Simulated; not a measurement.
# B6Cl: from a guess to a relaxed structure

Where does this trial cell of B6Cl go when cell and atoms are let free?

Computed with an electronic-structure code (DFT PBE, scalar-relativistic, plane waves, PAW, unless a step's input says otherwise).

## (1) The starting structure

It takes space group Fm-3m (No. 225, cubic). Conventional cell: a = 6.799 Å, b = 6.799 Å, c = 6.799 Å, α = 90.00°, β = 90.00°, γ = 90.00°. B (site symmetry mmm) is surrounded by 8 B at 2.40 Å and 2 Cl at 2.40 Å. Cl (site symmetry m-3m) has 12 B at 2.40 Å as nearest neighbours.

As a file:

```
B Cl
1.0
     0.00000    3.39961    3.39961
     3.39961    0.00000    3.39961
     3.39961    3.39961    0.00000
B Cl
6 1
Direct
  0.50000 0.50000 0.00000
  0.50000 0.00000 0.50000
  0.00000 0.00000 0.50000
  0.00000 0.50000 0.00000
  0.00000 0.50000 0.50000
  0.50000 0.00000 0.00000
  0.00000 0.00000 0.00000
```

A structure generator made this guess: species swapped into a database cell of Zn6Mo (Fm-3m, No. 225), with B on the Zn sites and Cl on the Mo sites. The dimensions are guesses.

## (2) A first look at the guess

input.yaml reads:

```yaml
crystal:
  lattice:
    - [0.0, 3.39960522, 3.39960522]
    - [3.39960522, 0.0, 3.39960522]
    - [3.39960522, 3.39960522, 0.0]
  atoms:
    - { symbol: B, position: [0.5, 0.5, 0.0] }
    - { symbol: B, position: [0.5, 0.0, 0.5] }
    - { symbol: B, position: [0.0, 0.0, 0.5] }
    - { symbol: B, position: [0.0, 0.5, 0.0] }
    - { symbol: B, position: [0.0, 0.5, 0.5] }
    - { symbol: B, position: [0.5, 0.0, 0.0] }
    - { symbol: Cl, position: [0.0, 0.0, 0.0] }
basis:
  ecutwfc: 420
kpoints:
  mp_grid: { grid: [4, 4, 4] }
hamiltonian:
  xc: pbe
scf:
  occupations: { method: gaussian, width: 0.1 }
  lower_state_search: "off"
output:
  forces: true
  stress: true
  eigenvalues: true
```

Command:

```console
> dft run input.yaml --threads 1 --pin off --max-ram 2048MiB --backend cpu --events-out ev --progress --plain --runs-dir out
```

The program printed, shortened:

```text
Warning: RAYON_NUM_THREADS=1 ignored (pool sized by the plan → 1); use --threads N
[...]
Pseudopotentials: kind: paw
Pseudopotential: B, paw, valence charge 3, recommended cutoff 420 eV (normal), B.paw
Pseudopotential: Cl, paw, valence charge 7, recommended cutoff 420 eV (normal), Cl.paw
Functional definition: PBE
[...]
Crystal: 7 atoms, lattice volume = 78.581 Å³
Basis set: ecut = 420 eV, 1471 PW (Γ), exchange–correlation on 72×72×72 points (8 copies of the dense FFT grid, shifted against one another)
Bands: 20, of which v1, the nominal top of the filled ones, is band 13 counted from 1 (12 counted from 0)
Symmetry: 48 space group operations
Space group: Fm-3m (ITA 225), of the structure as read, at distance tolerance 4.3e-5 Å
[...]
  atom   2  B      0.00000000    -0.00000000    -0.00000000
  atom   3  B      0.00000000    -0.00000000     0.00000000
  atom   4  B      0.00000000    -0.00000000     0.00000000
  atom   5  B      0.00000000    -0.00000000     0.00000000
  atom   6  B      0.00000000    -0.00000000    -0.00000000
  atom   7  Cl    -0.00000000     0.00000000    -0.00000000
[...]
--- Stress (GPa, compression-positive) ---
      -23.796543       0.000000       0.000000
        0.000000     -23.796543       0.000000
       -0.000000      -0.000000     -23.796543
  P = ⅓ Tr σ = -23.7965 GPa (-237.965 kbar)
--- Band table (eV; the first three rows and the last of 8) ---
  k-point 0: bands = ["-11.8488", "-2.8080", "-1.4523", "-1.4523", "-1.4523", "1.3879", "2.1866", "2.1866", "2.1866", "4.4969", "4.4969", "4.4969", "5.8147", "5.8147", "9.5447", "9.5447", "9.5447", "11.5103", "11.5103", "11.5103"]
[...]
```

Wall time 1.1 s (1 thread of Arm Neoverse V1, shared host); peak memory 0.3 GiB.

Read-out: pressure -23.8 GPa, largest force 0.00 eV/Å, gap on this mesh none (metal). A cheap, loose relaxation comes first.

## (3) A loose first relaxation

input.yaml, as its differences from that of step 2:

```diff
@@ -26 +26,6 @@
   eigenvalues: true
+relax:
+  adjacent_minimum: "off"
+  f_tol: 0.04
+  max_steps: 70
+  cell: { stress_tol: 0.4 }
```

Command:

```console
> dft run input.yaml --threads 1 --pin off --max-ram 2048MiB --backend cpu --events-out ev --progress --plain --runs-dir out
```

The program printed:

```text
Warning: RAYON_NUM_THREADS=1 ignored (pool sized by the plan → 1); use --threads N
Engine: dft, aarch64-unknown-linux-gnu
[... 4 set-up lines as earlier in the session ...]
  parameter kappa = 0.804
  parameter beta = 0.06672455060314922
  exchange = pbe_x(kappa = kappa, mu = beta*pi^2/3)
  correlation = pbe_c(beta = beta)
Crystal: 7 atoms, lattice volume = 78.581 Å³
Basis set: ecut = 420 eV, 1471 PW (Γ), exchange–correlation on 72×72×72 points (8 copies of the dense FFT grid, shifted against one another)
Bands: 20, of which v1, the nominal top of the filled ones, is band 13 counted from 1 (12 counted from 0)
[... 2 set-up lines as earlier in the session ...]
k-points: 8 of 64
Non-local potential: B, projectors of the file, l = 0: 2, l = 1: 2, l = 2: 1
Non-local potential: Cl, projectors of the file, l = 0: 2, l = 1: 2, l = 2: 2
PAW form: soft (Blöchl's): semilocal exchange-correlation on the pseudo side does not see the compensation charge
PAW one-centre angular grid: B, 110 points (default); XC on 64 Gauss nodes
PAW one-centre angular grid: Cl, 110 points (default); XC on 64 Gauss nodes
Initial density: superposition of atomic densities (neutral atoms: chi_scale 0, normalization atom), corrected by the library's trained network
Initial wavefunctions: pseudopotential atomic-orbital guess
Functional: x = pbe(κ = 0.804, μ = 0.2195149727645171), c = pbe(β = 0.06672455060314922)
SCF iter   1: F=—  HF=-1997.808830 eV  |F-HF|=—  |Δ(HF+E_count)|=         —  Δρ=8.73e-3  dr2=1.18e-1  ethr=1.77e-3  ⟨swp⟩=4.6  Hψ=748  notcnv=0  defer=1
preconditioner: auto → Kerker (q_TF=auto, 2.254 Å⁻¹)  [metal: Δε(μ)=0.092 eV  Ē_g=8.691 eV  σ=0.100 eV  W_gap=0.43  n_scr=14 (ndim 8)  ℏωp=20.9 eV  f_vac=0.000  D(μ)=4.73/eV (n_scr^D=58)]
SCF iter   2: F=—  HF=-1997.780764 eV  |F-HF|=—  |Δ(HF+E_count)|=   2.81e-2  Δρ=2.46e-3  dr2=1.02e-2  ethr=4.73e-4  ⟨swp⟩=1.4  Hψ=240  notcnv=0  defer=2
SCF iter   3: F=—  HF=-1997.778717 eV  |F-HF|=—  |Δ(HF+E_count)|=   2.05e-3  Δρ=6.90e-4  dr2=2.89e-4  ethr=4.06e-5  ⟨swp⟩=2.4  Hψ=229  notcnv=0  defer=2
SCF iter   4: F=—  HF=-1997.778731 eV  |F-HF|=—  |Δ(HF+E_count)|=   1.45e-5  Δρ=1.13e-4  dr2=1.37e-5  ethr=1.16e-6  ⟨swp⟩=2.9  Hψ=246  notcnv=0  defer=2
SCF iter   5: F=—  HF=-1997.778724 eV  |F-HF|=—  |Δ(HF+E_count)|=   7.23e-6  Δρ=2.24e-5  dr2=6.00e-7  ethr=5.47e-8  ⟨swp⟩=2.5  Hψ=230  notcnv=0  defer=2
SCF iter   6: F=-1997.778724 eV  HF=-1997.778724 eV  |F-HF|=1.66e-8  |Δ(HF+E_count)|=   1.52e-7  Δρ=4.86e-6  dr2=4.90e-8  ethr=4.00e-10  ⟨swp⟩=8.6  Hψ=729  notcnv=0
SCF 1 converged in 6 iterations: F = -1997.778724 eV  dr2 = 4.90e-8
relax step   1: F+E_penalty+E_count = -1997.77872425 eV  Δ(F+E_penalty+E_count) = +0.000e0 eV  max|allowed force component| = 1.935e-30 eV/Å  Δτ_max = 0.0000 Å  P = -23.797 GPa  Ω = 78.581 Å³  (6 SCF iters, dr2 threshold 1.00e-7 eV, accepted)
Crystal: 7 atoms, lattice volume = 67.378 Å³
Basis set: ecut = 420 eV, 1363 PW (Γ), exchange–correlation on 72×72×72 points (8 copies of the dense FFT grid, shifted against one another)
Initial density: handed on by an earlier stage of this run
Initial wavefunctions: those handed on with the density
iter 1 solved again at ethr=1.46e-3 eV; its pass at ethr=3.10e-3 eV (dr2=3.66e-1 eV) is discarded
SCF iter   1: F=—  HF=-1999.400186 eV  |F-HF|=—  |Δ(HF+E_count)|=         —  Δρ=1.51e-2  dr2=3.39e-1  ethr=1.46e-3  ⟨swp⟩=1.0  Hψ=1015  notcnv=0
preconditioner: auto → none  [insulator: Δε(μ)=0.229 eV  Ē_g=9.677 eV  σ=0.100 eV  W_gap=0.58  n_scr=14 (ndim 8)  ℏωp=22.6 eV  f_vac=0.000  D(μ)=4.15/eV (n_scr^D=50)  ε∞_Penn≈6.5]
SCF iter   2: F=—  HF=-1999.314272 eV  |F-HF|=—  |Δ(HF+E_count)|=   8.59e-2  Δρ=5.60e-3  dr2=4.14e-2  ethr=1.36e-3  ⟨swp⟩=2.6  Hψ=265  notcnv=0
SCF iter   3: F=—  HF=-1999.302726 eV  |F-HF|=—  |Δ(HF+E_count)|=   1.15e-2  Δρ=8.61e-4  dr2=3.08e-4  ethr=1.66e-4  ⟨swp⟩=2.6  Hψ=257  notcnv=0
SCF iter   4: F=—  HF=-1999.302718 eV  |F-HF|=—  |Δ(HF+E_count)|=   7.52e-6  Δρ=1.02e-4  dr2=1.12e-5  ethr=1.23e-6  ⟨swp⟩=2.6  Hψ=265  notcnv=0
iter 5 did not close the SCF: its close was put off for the readings that it lacked (scf_convergence_deferred on its scf_iter line)
SCF iter   5: F=-1999.302715 eV  HF=-1999.302715 eV  |F-HF|=4.93e-8  |Δ(HF+E_count)|=   2.79e-6  Δρ=1.86e-5  dr2=1.40e-7  ethr=4.49e-8  ⟨swp⟩=2.5  Hψ=230  notcnv=0
SCF iter   6: F=-1999.302715 eV  HF=-1999.302715 eV  |F-HF|=2.52e-9  |Δ(HF+E_count)|=   8.64e-8  Δρ=2.09e-6  dr2=5.59e-9  ethr=5.59e-10  ⟨swp⟩=5.1  Hψ=756  notcnv=0
SCF 2 converged in 6 iterations: F = -1999.302715 eV  dr2 = 5.59e-9
relax step   2: F+E_penalty+E_count = -1999.30271528 eV  Δ(F+E_penalty+E_count) = -1.524e0 eV  max|allowed force component| = 1.479e-30 eV/Å  Δτ_max = 0.0000 Å  P = -18.318 GPa  Ω = 67.378 Å³  energy of the carried Pulay correction = +8.981e-3 eV  (6 SCF iters, dr2 threshold 7.00e-7 eV, accepted)
Crystal: 7 atoms, lattice volume = 57.529 Å³
Basis set: ecut = 420 eV, 1139 PW (Γ), exchange–correlation on 72×72×72 points (8 copies of the dense FFT grid, shifted against one another)
iter 1 solved again at ethr=1.12e-3 eV; its pass at ethr=3.10e-3 eV (dr2=2.80e-1 eV) is discarded
SCF iter   1: F=—  HF=-2000.132215 eV  |F-HF|=—  |Δ(HF+E_count)|=         —  Δρ=1.56e-2  dr2=2.61e-1  ethr=1.12e-3  ⟨swp⟩=1.0  Hψ=1014  notcnv=0
preconditioner: auto → none  [insulator: Δε(μ)=0.403 eV  Ē_g=10.893 eV  σ=0.100 eV  W_gap=0.58  n_scr=14 (ndim 8)  ℏωp=24.5 eV  f_vac=0.000  D(μ)=4.14/eV (n_scr^D=58)  ε∞_Penn≈6.0]
SCF iter   2: F=—  HF=-2000.060791 eV  |F-HF|=—  |Δ(HF+E_count)|=   7.14e-2  Δρ=5.74e-3  dr2=2.88e-2  ethr=1.05e-3  ⟨swp⟩=2.8  Hψ=281  notcnv=0
SCF iter   3: F=—  HF=-2000.052257 eV  |F-HF|=—  |Δ(HF+E_count)|=   8.53e-3  Δρ=9.12e-4  dr2=2.87e-4  ethr=1.15e-4  ⟨swp⟩=2.5  Hψ=247  notcnv=0
SCF iter   4: F=—  HF=-2000.052245 eV  |F-HF|=—  |Δ(HF+E_count)|=   1.17e-5  Δρ=5.46e-5  dr2=8.74e-7  ethr=1.15e-6  ⟨swp⟩=2.9  Hψ=260  notcnv=0
iter 5 did not close the SCF: its close was put off for the readings that it lacked (scf_convergence_deferred on its scf_iter line)
SCF iter   5: F=-2000.052246 eV  HF=-2000.052246 eV  |F-HF|=3.00e-8  |Δ(HF+E_count)|=   5.89e-7  Δρ=9.97e-6  dr2=3.62e-8  ethr=3.50e-9  ⟨swp⟩=2.2  Hψ=252  notcnv=0
SCF iter   6: F=-2000.052246 eV  HF=-2000.052246 eV  |F-HF|=1.05e-9  |Δ(HF+E_count)|=   3.88e-8  Δρ=1.50e-6  dr2=8.69e-10  ethr=1.45e-10  ⟨swp⟩=4.5  Hψ=686  notcnv=0
SCF 3 converged in 6 iterations: F = -2000.052246 eV  dr2 = 8.69e-10
relax step   3: F+E_penalty+E_count = -2000.05224572 eV  Δ(F+E_penalty+E_count) = -7.495e-1 eV  max|allowed force component| = 1.324e-30 eV/Å  Δτ_max = 0.0000 Å  P = -3.265 GPa  Ω = 57.529 Å³  energy of the carried Pulay correction = +1.810e-2 eV  (6 SCF iters, dr2 threshold 7.00e-7 eV, accepted)
Crystal: 7 atoms, lattice volume = 56.072 Å³
Basis set: ecut = 420 eV, 1067 PW (Γ), exchange–correlation on 72×72×72 points (8 copies of the dense FFT grid, shifted against one another)
iter 1 solved again at ethr=2.47e-5 eV; its pass at ethr=3.10e-3 eV (dr2=6.18e-3 eV) is discarded
SCF iter   1: F=—  HF=-2000.068766 eV  |F-HF|=—  |Δ(HF+E_count)|=         —  Δρ=2.51e-3  dr2=6.09e-3  ethr=2.47e-5  ⟨swp⟩=2.2  Hψ=879  notcnv=0
preconditioner: auto → none  [insulator: Δε(μ)=0.395 eV  Ē_g=11.152 eV  σ=0.100 eV  W_gap=0.59  n_scr=14 (ndim 8)  ℏωp=24.8 eV  f_vac=0.000  D(μ)=4.32/eV (n_scr^D=58)  ε∞_Penn≈5.9]
SCF iter   2: F=—  HF=-2000.067105 eV  |F-HF|=—  |Δ(HF+E_count)|=   1.66e-3  Δρ=9.39e-4  dr2=6.62e-4  ethr=2.44e-5  ⟨swp⟩=2.5  Hψ=219  notcnv=0
SCF iter   3: F=—  HF=-2000.066923 eV  |F-HF|=—  |Δ(HF+E_count)|=   1.82e-4  Δρ=1.52e-4  dr2=7.73e-6  ethr=2.65e-6  ⟨swp⟩=2.5  Hψ=244  notcnv=0
iter 4 did not close the SCF: its close was put off for the readings that it lacked (scf_convergence_deferred on its scf_iter line)
SCF iter   4: F=-2000.066923 eV  HF=-2000.066923 eV  |F-HF|=1.93e-8  |Δ(HF+E_count)|=   4.03e-7  Δρ=9.09e-6  dr2=2.90e-8  ethr=3.09e-8  ⟨swp⟩=2.9  Hψ=266  notcnv=0
iter 5 did not close the SCF: its close was put off for the readings that it lacked (scf_convergence_deferred on its scf_iter line)
SCF iter   5: F=-2000.066923 eV  HF=-2000.066923 eV  |F-HF|=8.54e-10  |Δ(HF+E_count)|=   2.78e-8  Δρ=1.65e-6  dr2=9.56e-10  ethr=1.16e-10  ⟨swp⟩=2.1  Hψ=263  notcnv=0
SCF iter   6: F=-2000.066923 eV  HF=-2000.066923 eV  |F-HF|=3.32e-11  |Δ(HF+E_count)|=   1.07e-9  Δρ=2.02e-7  dr2=1.76e-11  ethr=3.82e-12  ⟨swp⟩=1.0  Hψ=435  notcnv=0
SCF 4 converged in 6 iterations: F = -2000.066923 eV  dr2 = 1.76e-11
relax step   4: F+E_penalty+E_count = -2000.06692307 eV  Δ(F+E_penalty+E_count) = -1.468e-2 eV  max|allowed force component| = 1.479e-30 eV/Å  Δτ_max = 0.0000 Å  P = +0.412 GPa  Ω = 56.072 Å³  energy of the carried Pulay correction = +1.957e-2 eV  (6 SCF iters, dr2 threshold 7.00e-7 eV, accepted)
Crystal: 7 atoms, lattice volume = 56.224 Å³
iter 1 solved again at ethr=2.57e-7 eV; its pass at ethr=3.10e-3 eV (dr2=6.42e-5 eV) is discarded
SCF iter   1: F=—  HF=-2000.066990 eV  |F-HF|=—  |Δ(HF+E_count)|=         —  Δρ=2.61e-4  dr2=6.44e-5  ethr=2.57e-7  ⟨swp⟩=2.2  Hψ=833  notcnv=0
preconditioner: auto → none  [insulator: Δε(μ)=0.371 eV  Ē_g=11.139 eV  σ=0.100 eV  W_gap=0.59  n_scr=14 (ndim 8)  ℏωp=24.8 eV  f_vac=0.000  D(μ)=4.33/eV (n_scr^D=58)  ε∞_Penn≈5.9]
SCF iter   2: F=—  HF=-2000.066972 eV  |F-HF|=—  |Δ(HF+E_count)|=   1.72e-5  Δρ=9.79e-5  dr2=7.10e-6  ethr=2.57e-7  ⟨swp⟩=2.5  Hψ=219  notcnv=0
iter 3 did not close the SCF: its close was put off for the readings that it lacked (scf_convergence_deferred on its scf_iter line)
SCF iter   3: F=-2000.066970 eV  HF=-2000.066970 eV  |F-HF|=3.08e-9  |Δ(HF+E_count)|=   1.98e-6  Δρ=1.57e-5  dr2=8.24e-8  ethr=2.84e-8  ⟨swp⟩=2.4  Hψ=241  notcnv=0
iter 4 did not close the SCF: its close was put off for the readings that it lacked (scf_convergence_deferred on its scf_iter line)
SCF iter   4: F=-2000.066970 eV  HF=-2000.066970 eV  |F-HF|=1.95e-10  |Δ(HF+E_count)|=   5.50e-9  Δρ=9.84e-7  dr2=4.27e-10  ethr=3.30e-10  ⟨swp⟩=2.9  Hψ=271  notcnv=0
iter 5 did not close the SCF: its close was put off for the readings that it lacked (scf_convergence_deferred on its scf_iter line)
SCF iter   5: F=-2000.066970 eV  HF=-2000.066970 eV  |F-HF|=2.00e-11  |Δ(HF+E_count)|=  2.52e-10  Δρ=2.18e-7  dr2=1.54e-11  ethr=1.71e-12  ⟨swp⟩=2.0  Hψ=257  notcnv=0
SCF iter   6: F=-2000.066970 eV  HF=-2000.066970 eV  |F-HF|=2.27e-13  |Δ(HF+E_count)|=  2.34e-11  Δρ=2.40e-8  dr2=2.85e-13  ethr=1.00e-12  ⟨swp⟩=1.0  Hψ=357  notcnv=0
SCF 5 converged in 6 iterations: F = -2000.066970 eV  dr2 = 2.85e-13
relax step   5: F+E_penalty+E_count = -2000.06697039 eV  Δ(F+E_penalty+E_count) = -4.732e-5 eV  max|allowed force component| = 1.550e-30 eV/Å  Δτ_max = 0.0000 Å  P = +0.013 GPa  Ω = 56.224 Å³  energy of the carried Pulay correction = +1.941e-2 eV  (6 SCF iters, dr2 threshold 4.23e-7 eV, accepted)
Basis set: ecut = 420 eV, 1067 PW (Γ), exchange–correlation on 60×60×60 points (8 copies of the dense FFT grid, shifted against one another)
Initial wavefunctions: pseudopotential atomic-orbital guess (no wavefunctions were taken with the density)
iter 1 solved again at ethr=2.43e-7 eV; its pass at ethr=3.10e-3 eV (dr2=6.08e-5 eV) is discarded
SCF iter   1: F=—  HF=-2000.058030 eV  |F-HF|=—  |Δ(HF+E_count)|=         —  Δρ=3.81e-4  dr2=8.02e-6  ethr=2.43e-7  ⟨swp⟩=3.1  Hψ=1216  notcnv=0
preconditioner: auto → none  [insulator: Δε(μ)=0.372 eV  Ē_g=11.139 eV  σ=0.100 eV  W_gap=0.59  n_scr=14 (ndim 8)  ℏωp=24.8 eV  f_vac=0.000  D(μ)=4.32/eV (n_scr^D=58)  ε∞_Penn≈5.9]
SCF iter   2: F=—  HF=-2000.058082 eV  |F-HF|=—  |Δ(HF+E_count)|=   5.23e-5  Δρ=1.94e-4  dr2=2.05e-6  ethr=3.21e-8  ⟨swp⟩=2.1  Hψ=256  notcnv=0
SCF iter   3: F=—  HF=-2000.058098 eV  |F-HF|=—  |Δ(HF+E_count)|=   1.60e-5  Δρ=6.49e-6  dr2=7.65e-9  ethr=8.19e-9  ⟨swp⟩=2.0  Hψ=252  notcnv=0
iter 4 did not close the SCF: its close was put off for the readings that it lacked (scf_convergence_deferred on its scf_iter line)
SCF iter   4: F=-2000.058098 eV  HF=-2000.058098 eV  |F-HF|=1.77e-10  |Δ(HF+E_count)|=   7.37e-9  Δρ=6.36e-7  dr2=2.72e-10  ethr=3.06e-11  ⟨swp⟩=2.1  Hψ=255  notcnv=0
iter 5 did not close the SCF: its close was put off for the readings that it lacked (scf_convergence_deferred on its scf_iter line)
SCF iter   5: F=-2000.058098 eV  HF=-2000.058098 eV  |F-HF|=9.09e-13  |Δ(HF+E_count)|=  6.23e-11  Δρ=6.26e-8  dr2=1.02e-12  ethr=1.09e-12  ⟨swp⟩=2.2  Hψ=241  notcnv=0
SCF iter   6: F=-2000.058098 eV  HF=-2000.058098 eV  |F-HF|=4.55e-13  |Δ(HF+E_count)|=  9.09e-13  Δρ=1.44e-8  dr2=6.68e-14  ethr=1.00e-12  ⟨swp⟩=1.2  Hψ=365  notcnv=0
SCF 6 converged in 6 iterations: F = -2000.058098 eV  dr2 = 6.68e-14
relax step   6: F+E_penalty+E_count = -2000.05809797 eV  Δ(F+E_penalty+E_count) = +8.872e-3 eV  max|allowed force component| = 1.352e-30 eV/Å  Δτ_max = 0.0000 Å  P = -0.149 GPa  Ω = 56.224 Å³  stress off target by 1.49e-1 GPa  SCF on the basis re-selected at this cell (its energy is not comparable with the rows above)  (6 SCF iters)
basis re-selected at this cell: Δ(F+E_penalty+E_count) = +8.872e-3 eV, ΔP = -0.162 GPa vs the last step (what re-selecting the basis moved, of the pressure what is left beyond the Pulay correction that the steps carried, after the strain that the cell walked since its last selection, with what the two solves' SCF thresholds leave and, on support functions, any second-order correction that the steps lacked; it is no measure of the basis error at this ecutwfc). The dense FFT grid was sized anew with the basis: this SCF ran on 30×30×30 points, the steps before it on 36×36×36, so part of this shift can come from that change (see relax.cell in the input reference). This SCF's stress stands 1.49e-1 GPa from its target on what of the cell is left free (relax.cell.stress_tol is 4.00e-1 GPa) and its largest allowed force component is 1.35e-30 eV/Å (relax.f_tol is 4.00e-2 eV/Å): within both
SCF converged after 6 iterations
Free energy (F): -2000.058098 eV
Harris-Foulkes:  -2000.058098 eV  (|F-HF|=4.55e-13)
Internal energy: -2000.036483 eV  (E = F + TS)
E sigma→0 (E₀):  -2000.047291 eV
Entropy (-TS):   -0.021615 eV (-3.088 meV/atom)
Fermi energy:    11.443732 eV
--- Per-component energies (eV) ---
  E_band       = 92.598074
  E_kinetic    = 433.617713
  E_local      = -234.554388  (includes V_loc(G=0)·N_el)
  E_nonlocal   = 103.253467
  E_hartree    = 74.130643
  E_xc         = -296.836026
  E_vxc        = -347.580735  (∫ρ·V_xc dr)
  E_paw        = -1128.114335  (= ΣΔE_a)
  E_vpaw       = -10.399343  (= ΣTr[D̂ρ^β])
  E_aug_tail   = 0.000077  (compensation charges beyond the density's cutoff)
  E_ewald      = -951.533634
  E_smearing   = -0.021615  (= −TS)
  E_closure    = -0.000000  (closes the sum)
  Σ components = -2000.058098   (vs F -2000.058098, Δ=0.00e0)
--- Forces (eV/Å), atoms counted from 1 ---
  atom   1  B      0.00000000    -0.00000000    -0.00000000
  atom   2  B      0.00000000    -0.00000000    -0.00000000
  atom   3  B      0.00000000    -0.00000000    -0.00000000
  atom   4  B      0.00000000    -0.00000000     0.00000000
  atom   5  B      0.00000000    -0.00000000     0.00000000
  atom   6  B      0.00000000    -0.00000000    -0.00000000
  atom   7  Cl    -0.00000000     0.00000000     0.00000000
  max |Σ_I F_I| component: 6.25e-30 eV/Å
--- Stress (GPa, compression-positive) ---
       -0.148785      -0.000000      -0.000000
       -0.000000      -0.148785      -0.000000
       -0.000000      -0.000000      -0.148785
  P = ⅓ Tr σ = -0.1488 GPa (-1.488 kbar)
--- Band table (eV; the first three rows and the last of 8) ---
  k-point 0: bands = ["-10.1135", "0.2695", "0.2695", "0.2695", "0.6410", "3.4928", "6.1038", "6.1038", "6.1038", "7.5936", "7.5936", "7.5936", "10.6361", "10.6361", "15.5774", "15.5774", "15.5774", "16.9864", "17.0952", "17.0952"]
  k-point 1: bands = ["-9.9290", "-1.8383", "0.1972", "0.1972", "1.7021", "3.8796", "5.8766", "5.8766", "6.5279", "7.7377", "7.7377", "9.7989", "12.6426", "12.6626", "12.6626", "14.1208", "14.1208", "16.3809", "16.3809", "17.6558"]
  k-point 2: bands = ["-9.7215", "-2.8205", "0.1345", "0.1345", "1.1034", "5.3651", "5.3651", "5.6464", "7.7788", "8.4946", "9.9919", "9.9919", "10.3586", "10.3586", "14.6084", "15.7000", "16.3668", "16.3668", "16.9737", "16.9737"]
  k-point 7: bands = ["-9.5924", "-1.9996", "-1.9996", "-0.7996", "4.0906", "4.0906", "4.5696", "5.5298", "9.1793", "9.7138", "9.7138", "10.3530", "11.0882", "13.6059", "13.6059", "14.7269", "15.9948", "16.0793", "16.2559", "16.2559"]
--- Relaxed structure (5 steps of the walk, 5 accepted, 1 SCFs on fresh bases) ---
  F+E_penalty+E_count = -2000.05809797 eV   max|allowed force component| = 1.352e-30 eV/Å   (the final SCF, on the basis selected at the relaxed cell)
  cell:  # Å, volume = 56.2245 Å³
    - [-4.681374839545773e-34, 3.04064078360636, 3.04064078360636]
    - [3.04064078360636, -3.5030664882927724e-34, 3.04064078360636]
    - [3.04064078360636, 3.04064078360636, -1.7515341363078593e-34]
  atoms:
    - { symbol: B, position: [0.5, 0.5, 0.0] }
    - { symbol: B, position: [0.5, 0.0, 0.5] }
    - { symbol: B, position: [-9.321775924786928e-36, -9.321775924786928e-36, 0.5] }
    - { symbol: B, position: [0.0, 0.5, 0.0] }
    - { symbol: B, position: [0.0, 0.5, 0.5] }
    - { symbol: B, position: [0.5, 0.0, 0.0] }
    - { symbol: Cl, position: [-5.094005203345248e-35, 4.5755421168649236e-35, 4.832666086582813e-35] }
```

It took 6.8 s on 1 thread of Arm Neoverse V1, shared host; peak memory 0.31 GiB.

Step by step:

```
step  E - E(step 1) (eV/cell)  largest force component (eV/Å)  pressure (GPa)  volume (Å³)
   1                   0.0000                          0.0000          -23.80        78.58
   2                  -1.5240                          0.0000          -18.32        67.38
   3                  -2.2735                          0.0000           -3.27        57.53
   4                  -2.2882                          0.0000            0.41        56.07
   5                  -2.2882                          0.0000            0.01        56.22
   6                  -2.2794                          0.0000           -0.15        56.22
```

Step 1 is the start. Step 6 repeats the geometry before it on a plane-wave basis chosen anew for that cell, so its energy need not be comparable with the rows above.

Lengths and angles in the start's conventional setting:

|  | before | after | change |
| --- | --- | --- | --- |
| a (Å) | 6.799 | 6.081 | -10.6 % |
| b (Å) | 6.799 | 6.081 | -10.6 % |
| c (Å) | 6.799 | 6.081 | -10.6 % |
| volume (Å³/atom) | 11.23 | 8.03 | -28.4 % |
| shortest distance (Å) | 2.404 | 2.150 | -10.6 % |
| space group (0.01 Å) | Fm-3m | Fm-3m | same |

The run keeps the 48 symmetry operations of the start, so it could not have lowered the symmetry.

[end of part 1 of 2]
